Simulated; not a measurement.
# Be: response to strain

Aim: deform Be (equal xx and yy strain of -3 %) and compute stress, forces and field gradients with LAPW, PAW and all-electron datasets made for the crystal.

Method: DFT PBEsol, scalar-relativistic.

## (1) The starting structure

It takes space group P4_2/mnm (No. 136, tetragonal). Conventional cell: a = 3.747 Å, b = 3.747 Å, c = 2.281 Å, α = 90.00°, β = 90.00°, γ = 90.00°. Be (site symmetry m2m) has 11 Be at 2.15 to 2.28 Å as nearest neighbours.

As a file:

```xyz
4
Lattice="3.7468 0.0000 0.0000 0.0000 3.7468 0.0000 0.0000 0.0000 2.2813" Properties=species:S:1:pos:R:3 pbc="T T T"
Be    1.1143    1.1143    0.0000
Be    2.6325    2.6325    0.0000
Be    0.7591    2.9877    1.1406
Be    2.9877    0.7591    1.1406
```

Atoms are numbered in the order of the input: Be1, Be2, Be3, Be4.

## (2) After the deformation

Space group P4_2/mnm before, P4_2/mnm after.

## (3) LAPW, all electrons

File input.yaml:

```yaml
crystal:
  lattice:
    - [3.63440958, 0.0, 0.0]
    - [0.0, 3.63440958, 0.0]
    - [0.0, 0.0, 2.28128]
  atoms:
    - { symbol: Be, position: [0.297408, 0.297408, 0.0] }
    - { symbol: Be, position: [0.702592, 0.702592, 0.0] }
    - { symbol: Be, position: [0.202592, 0.797408, 0.5] }
    - { symbol: Be, position: [0.797408, 0.202592, 0.5] }
kpoints:
  mp_grid: { grid: [9, 9, 14] }
  band_path:
    path:
      - [0.0, 0.0, 0.0]
      - [0.0, 0.5, 0.0]
      - [0.5, 0.5, 0.0]
      - [0.0, 0.0, 0.0]
      - [0.0, 0.0, 0.5]
      - [0.0, 0.5, 0.5]
      - [0.5, 0.5, 0.5]
      - [0.0, 0.0, 0.5]
      - [0.0, 0.5, 0.0]
    npoints: 5
scf:
  occupations: { method: fermi_dirac, width: 0.05 }
hamiltonian:
  xc: pbesol
  pseudopotentials: { kind: all_electron, lapw: { basis_error: 0.001 } }
output:
  forces: true
  stress: true
  eigenvalues: true
```

Started as:

```sh
$ dft run input.yaml --threads 1 --pin off --max-ram 6144MiB --backend cpu --events-out ev --progress --plain --runs-dir out
```

Output, cut to the lines that bear on the results:

```text
LAPW: plane waves up to 6.766 Å⁻¹, error target 1.0e-3 eV per atom; small_component_spin mean_spin; Be in spheres of 1.041 Å, 4 of its electrons in bands, Dirac shells []
[...]
Pseudopotentials: kind: all_electron
Pseudopotential: Be, LAPW, valence charge 4, Koelling and Harmon's equation, gaussian nucleus
Functional definition: PBEsol
[...]
Crystal: 4 atoms, lattice volume = 30.133 Å³
Basis set: ecut = 174.39852266031727 eV, 161 PW (Γ), exchange–correlation at level 2
Bands: 12, of which v1, the nominal top of the filled ones, is band 8 counted from 1 (7 counted from 0)
Symmetry: 16 space group operations
Space group: P42/mnm (ITA 136), of the structure as read, at distance tolerance 3.1e-5 Å
k-points: 120 of 1134
[...]
SCF iter   1: F=—  HF=-1597.801277 eV  |F-HF|=—  |Δ(HF+E_count)|=         —  Δρ=1.63e-2  dr2=7.85e-2  ethr=4.91e-4  ⟨swp⟩=2.6  Hψ=13229  notcnv=0
[...]
SCF iter   5: F=-1597.752547 eV  HF=-1597.752547 eV  |F-HF|=3.62e-10  |Δ(HF+E_count)|=   3.04e-7  Δρ=2.11e-6  dr2=9.27e-10  ethr=9.35e-9  ⟨swp⟩=2.0  Hψ=3374  notcnv=0
[...]
NSCF: frozen V_eff on 41 k-points
SCF converged after 5 iterations
Free energy (F): -1597.752547 eV
[...]
E sigma→0 (E₀):  -1597.751157 eV
Entropy (-TS):   -0.002780 eV (-0.695 meV/atom)
Fermi energy:    8.959105 eV
[...]
--- Forces (eV/Å), atoms counted from 1 ---
  atom   1  Be    -0.12392466    -0.12392466    -0.00000000
  atom   2  Be     0.12392466     0.12392466     0.00000000
  atom   3  Be     0.12392466    -0.12392466     0.00000000
  atom   4  Be    -0.12392466     0.12392466    -0.00000000
[...]
--- Stress (GPa, compression-positive) ---
        8.841427      -0.000000       0.000000
       -0.000000       8.841427       0.000000
        0.000000       0.000000       1.894881
  P = ⅓ Tr σ = 6.5259 GPa (65.259 kbar)
--- Band table (eV; the first three rows and the last of 120) ---
  k-point 0: bands = ["-90.0098", "-89.9751", "-89.9751", "-89.9625", "-2.5198", "3.8920", "4.4473", "8.2435", "8.2435", "14.4417", "14.4417", "16.8657"]
[...]
```

It took 7.2 s on 1 thread of Intel Xeon Platinum 8488C (Sapphire Rapids), shared host; peak memory 0.31 GiB.

Result: pressure 6.53 GPa; no gap; largest force 0.175 eV/Å.

## (4) PAW with frozen cores

File input.yaml:

```yaml
crystal:
  lattice:
    - [3.63440958, 0.0, 0.0]
    - [0.0, 3.63440958, 0.0]
    - [0.0, 0.0, 2.28128]
  atoms:
    - { symbol: Be, position: [0.297408, 0.297408, 0.0] }
    - { symbol: Be, position: [0.702592, 0.702592, 0.0] }
    - { symbol: Be, position: [0.202592, 0.797408, 0.5] }
    - { symbol: Be, position: [0.797408, 0.202592, 0.5] }
kpoints:
  mp_grid: { grid: [9, 9, 14] }
scf:
  occupations: { method: fermi_dirac, width: 0.05 }
hamiltonian:
  xc: pbesol
  pseudopotentials: { kind: paw }
output:
  forces: true
  stress: true
  eigenvalues: true
  efg: { contact_densities: true }
```

Started as:

```sh
$ dft run input.yaml --threads 1 --pin off --max-ram 6144MiB --backend cpu --events-out ev --progress --plain --runs-dir out
```

Output, cut to the lines that bear on the results:

```text
[...]
Pseudopotentials: kind: paw
Pseudopotential: Be, paw, valence charge 2, recommended cutoff 420 eV (normal)
[... 1 set-up line as earlier in the session ...]
[...]
Crystal: 4 atoms, lattice volume = 30.133 Å³
Basis set: ecut = 420 eV, 599 PW (Γ), exchange–correlation on 50×50×32 points (8 copies of the dense FFT grid, shifted against one another)
Bands: 8, of which v1, the nominal top of the filled ones, is band 4 counted from 1 (3 counted from 0)
[... 2 set-up lines as earlier in the session ...]
k-points: 120 of 1134
[...]
SCF iter   1: F=—  HF=-361.138522 eV  |F-HF|=—  |Δ(HF+E_count)|=         —  Δρ=1.83e-3  dr2=6.64e-4  ethr=1.77e-3  ⟨swp⟩=5.7  Hψ=7032  notcnv=0
[...]
        8.961791      -0.000000       0.000000
       -0.000000       8.961791       0.000000
        0.000000       0.000000       2.010345
  P = ⅓ Tr σ = 6.6446 GPa (66.446 kbar)
--- PAW observables at the nuclei: V_zz in 10²¹ V/m², potentials from the cell's mean, atoms counted from 1 ---
  atom   1  Be V_zz =    +0.126863   η = 0.8792   by run symmetry: allowed
            electrostatic potential = -243.256431 V   contact ρ = 235.756924 e/Å³
  atom   2  Be V_zz =    +0.126863   η = 0.8792   by run symmetry: allowed
            electrostatic potential = -243.256431 V   contact ρ = 235.756924 e/Å³
  atom   3  Be V_zz =    +0.126863   η = 0.8792   by run symmetry: allowed
            electrostatic potential = -243.256431 V   contact ρ = 235.756924 e/Å³
  atom   4  Be V_zz =    +0.126863   η = 0.8792   by run symmetry: allowed
            electrostatic potential = -243.256431 V   contact ρ = 235.756924 e/Å³
--- Band table (eV; the first three rows and the last of 120) ---
  k-point 0: bands = ["-3.0365", "3.3772", "3.9318", "7.7280", "7.7280", "13.9225", "13.9225", "16.3468"]
[...]
```

It took 1.7 s on 1 thread of Intel Xeon Platinum 8488C (Sapphire Rapids), shared host; peak memory 0.36 GiB.

Result: pressure 6.64 GPa; no gap; largest force 0.176 eV/Å; Vzz Be1 0.13 (η = 0.88) (10²¹ V/m²).

## (5) All-electron PAW on datasets made for the crystal

Changes to input.yaml since step 4:

```diff
@@ -16,3 +16,3 @@
   xc: pbesol
-  pseudopotentials: { kind: paw }
+  pseudopotentials: { kind: all_electron, datasets: crystal }
 output:
```

Started as:

```sh
$ dft run input.yaml --threads 1 --pin off --max-ram 6144MiB --backend cpu --events-out ev --progress --plain --runs-dir out
```

Output, cut to the lines that bear on the results:

```text
[...]
band count auto-derived: 9 (N_el = 8.0; filled up to band 4; 8 by the electrons, moments and atoms)
[...]
[... 1 set-up line as earlier in the session ...]
Pseudopotential: Be, paw, valence charge 2, recommended cutoff 240 eV (normal), Koelling and Harmon's equation, gaussian nucleus
[... 1 set-up line as earlier in the session ...]
[...]
Crystal: 4 atoms, lattice volume = 30.133 Å³
Basis set: ecut = 240 eV, 265 PW (Γ), exchange–correlation on 40×40×24 points (8 copies of the dense FFT grid, shifted against one another)
Bands: 9, of which v1, the nominal top of the filled ones, is band 4 counted from 1 (3 counted from 0)
[... 2 set-up lines as earlier in the session ...]
k-points: 120 of 1134
[...]
SCF iter   1: F=—  HF=-1597.094635 eV  |F-HF|=—  |Δ(HF+E_count)|=         —  Δρ=2.53e-2  dr2=1.10e-1  ethr=1.36e-3  ⟨swp⟩=4.0  Hψ=7399  notcnv=1
[...]
        8.835007      -0.000000       0.000000
       -0.000000       8.835007       0.000000
        0.000000       0.000000       1.885361
  P = ⅓ Tr σ = 6.5185 GPa (65.185 kbar)
--- PAW observables at the nuclei: V_zz in 10²¹ V/m², potentials from the cell's mean, atoms counted from 1 ---
  atom   1  Be V_zz =    +0.129537   η = 0.8796   by run symmetry: allowed
            electrostatic potential = -242.480716 V   contact ρ = 235.788569 e/Å³
  atom   2  Be V_zz =    +0.129537   η = 0.8796   by run symmetry: allowed
            electrostatic potential = -242.480716 V   contact ρ = 235.788569 e/Å³
  atom   3  Be V_zz =    +0.129537   η = 0.8796   by run symmetry: allowed
            electrostatic potential = -242.480716 V   contact ρ = 235.788569 e/Å³
  atom   4  Be V_zz =    +0.129537   η = 0.8796   by run symmetry: allowed
            electrostatic potential = -242.480716 V   contact ρ = 235.788569 e/Å³
--- Band table (eV; the first three rows and the last of 120) ---
  k-point 0: bands = ["-2.5198", "3.8919", "4.4469", "8.2434", "8.2434", "14.4413", "14.4413"]
[...]
```

It took 4.5 s on 1 thread of Intel Xeon Platinum 8488C (Sapphire Rapids), shared host; peak memory 0.36 GiB.

This run gives: pressure 6.52 GPa; no gap; largest force 0.175 eV/Å; Vzz Be1 0.13 (η = 0.88) (10²¹ V/m²).

## (6) Side by side

Stress (GPa, compression positive):

| method | xx | yy | zz | yz | xz | xy |
| --- | --- | --- | --- | --- | --- | --- |
| LAPW | 8.84 | 8.84 | 1.89 | 0.00 | 0.00 | 0.00 |
| PAW | 8.96 | 8.96 | 2.01 | 0.00 | 0.00 | 0.00 |
| crystal datasets | 8.84 | 8.84 | 1.89 | 0.00 | 0.00 | 0.00 |

Forces (eV/Å):

| atom | LAPW x | LAPW y | LAPW z | PAW x | PAW y | PAW z | crystal datasets x | crystal datasets y | crystal datasets z |
| --- | --- | --- | --- | --- | --- | --- | --- | --- | --- |
| Be1 | -0.124 | -0.124 | 0.000 | -0.124 | -0.124 | 0.000 | -0.124 | -0.124 | 0.000 |
| Be2 | 0.124 | 0.124 | 0.000 | 0.124 | 0.124 | 0.000 | 0.124 | 0.124 | 0.000 |
| Be3 | 0.124 | -0.124 | 0.000 | 0.124 | -0.124 | 0.000 | 0.124 | -0.124 | 0.000 |
| Be4 | -0.124 | 0.124 | 0.000 | -0.124 | 0.124 | 0.000 | -0.124 | 0.124 | 0.000 |

| method | pressure (GPa) | largest force (eV/Å) | Vzz Be1 (10²¹ V/m²) | SCF cycles, all passes |
| --- | --- | --- | --- | --- |
| LAPW | 6.53 | 0.175 | – | 5 |
| PAW | 6.64 | 0.176 | 0.13 | 6 |
| crystal datasets | 6.52 | 0.175 | 0.13 | 5 |

## (7) Summary of results

| quantity | value |
| --- | --- |
| pressure | LAPW 6.53, PAW 6.64, crystal datasets 6.52 GPa |
| largest shear or deviatoric stress (LAPW) | 4.63 GPa |

The largest part of the stress beyond the pressure is 4.63 GPa in size, in the zz component; the atoms are carried along and not relaxed. No run of the undeformed cell stands beside it, so the pressure holds what the given cell had before the change. PAW: stress within 0.12 GPa of LAPW, forces within 1 meV/Å. Crystal datasets: stress within 0.01 GPa of LAPW, forces within 1 meV/Å.
